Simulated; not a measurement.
**MgB2 (P6/mmm): cell relaxations under several functionals, by script**

Wanted for MgB2 (P6/mmm): cell relaxations under several functionals.

All numbers are computed with the Python package of the program. The levels of theory stand in the script.

**1. The system**

The structure is hexagonal, space group P6/mmm (No. 191). The conventional cell has a = 3.085 Å, b = 3.085 Å, c = 3.523 Å, α = 90.00°, β = 90.00°, γ = 120.00°. Mg (site symmetry 6/mmm) has 12 B at 2.51 Å as nearest neighbours. B (site symmetry -6m2) is surrounded by 3 B at 1.78 Å and 6 Mg at 2.51 Å.

No structure file is read: the coordinates are typed or built in the script.

**2. The code**

lattice.py reads:

```python
import dft as az
import numpy as np

def edges_and_angles(cell):
    cell = np.asarray(cell)
    a, b, c = np.linalg.norm(cell, axis=1)
    cosines = cell[1] @ cell[2] / (b * c), cell[0] @ cell[2] / (a * c), cell[0] @ cell[1] / (a * b)
    return (a, b, c, *np.degrees(np.arccos(cosines)))

crystal = (
    az.Lattice.of((3.085, 0.0, 0.0), (-1.5425, 2.671688, 0.0), (0.0, 0.0, 3.523))
    .atom("Mg", (0.0, 0.0, 0.0))
    .atom("B", (1 / 3, 2 / 3, 0.5))
    .atom("B", (2 / 3, 1 / 3, 0.5))
)

calculation = (
    crystal.calculation()
    .kpoints(9, 9, 7)
    .occupations("Fermi-Dirac")
    .relax(cell=True, force_tolerance=0.005, max_steps=60)
)

levels = [("lda", "none"), ("pbe", "d3bj"), ("pbe", "none"), ("r2scan", "none")]
print("level            a       b       c    alpha   beta  gamma  V/atom  steps")
for name, dispersion in levels:
    seen = []
    run = calculation.functional(name, dispersion=dispersion).session().plan()
    result = run.execute(on_event=lambda e: seen.append(e) if e["event"] == "relax_step" else None)
    cell = result.lattice.cell_ang
    label = name if dispersion == "none" else f"{name}+{dispersion}"
    print("{:13s} {:7.4f} {:7.4f} {:7.4f} {:6.2f} {:6.2f} {:6.2f}".format(label, *edges_and_angles(cell)), f"{abs(np.linalg.det(cell)) / len(result.lattice.sites):7.3f} {len(seen):5d}")
```

**3. Running it**

The run is started by

```
python lattice.py
```

The program printed:

```text
level            a       b       c    alpha   beta  gamma  V/atom  steps
DeckWarning: basis.ecutwfc = 420 eV, auto-derived from the records' recommended cutoffs: set by Mg (normal level)
lda            3.0347  3.0347  3.4620  90.00  90.00 120.00   9.204     8
pbe+d3bj       3.0467  3.0467  3.4763  90.00  90.00 120.00   9.315     6
pbe            3.0744  3.0744  3.5308  90.00  90.00 120.00   9.634     5
DeckWarning: basis.ecutwfc = 500 eV, auto-derived from the records' recommended cutoffs: set by Mg (their level for a meta-GGA)
r2scan         3.0681  3.0681  3.5160  90.00  90.00 120.00   9.554     5
```

(Warnings from the package without file and line.)

It took 16 s on 1 thread of Intel Xeon 6975P-C (Granite Rapids), shared host; peak memory 0.49 GiB.

Lines on the test bed's own set-up are left out of the output.

**4. What each run gave**

From the records of these 4 runs:

```
run  functional  dispersion  energy (eV/atom)  final volume (Å³/atom)  pressure (GPa)  SCF cycles in all  CPU time (s)
  1         lda        none         -733.8704                    9.20            0.00                 30           3.8
  2         pbe        d3bj         -745.6337                    9.32           -0.04                 24           3.7
  3         pbe        none         -745.3451                    9.63           -0.01                 19           2.6
  4      r2scan        none         -746.6913                    9.55            0.01                 21           5.2
```

Energies are free energies F = E - TS of the smeared occupations. Totals under unlike functionals or potentials can't be compared directly.

**5. How the relaxation of run 1 went**

The steps of the relaxation:

```
step  energy from step 1 (eV/cell)  largest force component (eV/Å)  pressure (GPa)  volume (Å³)
   1                        0.0000                          0.0000           -7.51        29.04
   2                       -0.0317                          0.0000           -2.60        28.07
   3                       -0.0360                          0.0000            0.19        27.60
   4                       -0.0360                          0.0000            0.00        27.62
   5                       -0.0360                          0.0000           -0.01        27.62
   6                       -0.0345                          0.0000           -0.07        27.62
   7                       -0.0345                          0.0000            0.00        27.61
   8                       -0.0345                          0.0000            0.00        27.61
```

Step 1 is the start. Steps 6, 8 each repeat the geometry before them on a plane-wave basis chosen anew, so the energy can jump there without any move.

|  | before | after | change |
| --- | --- | --- | --- |
| a (Å) | 3.085 | 3.035 | -1.6 % |
| b (Å) | 3.085 | 3.035 | -1.6 % |
| c (Å) | 3.523 | 3.462 | -1.7 % |
| volume (Å³/atom) | 9.68 | 9.20 | -4.9 % |
| shortest distance (Å) | 1.781 | 1.752 | -1.6 % |
| space group (0.01 Å) | P6/mmm | P6/mmm | same |

Forces and stress were held to the start's 24 operations: a distortion of lower symmetry was not tested.

**6. Path of the relaxation of run 4**

Step by step:

| step | energy from step 1 (eV/cell) | largest force component (eV/Å) | pressure (GPa) | volume (Å³) |
| --- | --- | --- | --- | --- |
| 1 | 0.0000 | 0.0000 | -2.13 | 29.04 |
| 2 | -0.0027 | 0.0000 | -0.70 | 28.80 |
| 3 | -0.0029 | 0.0000 | 0.17 | 28.62 |
| 4 | -0.0030 | 0.0000 | 0.01 | 28.66 |
| 5 | -0.0029 | 0.0000 | 0.01 | 28.66 |

Step 1 is the start. Step 5 repeats the geometry before it on a plane-wave basis chosen anew for that cell, so its energy need not be comparable with the rows above.

|  | before | after | change |
| --- | --- | --- | --- |
| a (Å) | 3.085 | 3.068 | -0.5 % |
| b (Å) | 3.085 | 3.068 | -0.5 % |
| c (Å) | 3.523 | 3.516 | -0.2 % |
| volume (Å³/atom) | 9.68 | 9.55 | -1.3 % |
| shortest distance (Å) | 1.781 | 1.771 | -0.5 % |
| space group (0.01 Å) | P6/mmm | P6/mmm | same |

Forces and stress were held to the start's 24 operations: a distortion of lower symmetry was not tested.

**7. Outcome**

| quantity | value |
| --- | --- |
| runs compared | 4 |
| relaxed volume | 9.20 (lda) to 9.63 Å³/atom (pbe) |

From smallest to largest: LDA (9.20 Å³ an atom, -4.9 % against the start), PBE+D3BJ (9.32 Å³ an atom, -3.8 % against the start), r2SCAN (9.55 Å³ an atom, -1.3 % against the start) and PBE (9.63 Å³ an atom, -0.5 % against the start). The spread is 4.7 % in volume. In run 1, the volume shrank by 4.9 % over 5 moves, and the space group stayed P6/mmm. In run 4, the volume shrank by 1.3 % over 3 moves, and the space group stayed P6/mmm. What to keep in mind:
- Forces vanish by symmetry, so the ions can't move, and the end may be a saddle.
- For a metal this k-point mesh is coarse: on a finer one energies can move by several to tens of meV an atom and pressures by half a GPa or more, differences at one mesh by less.
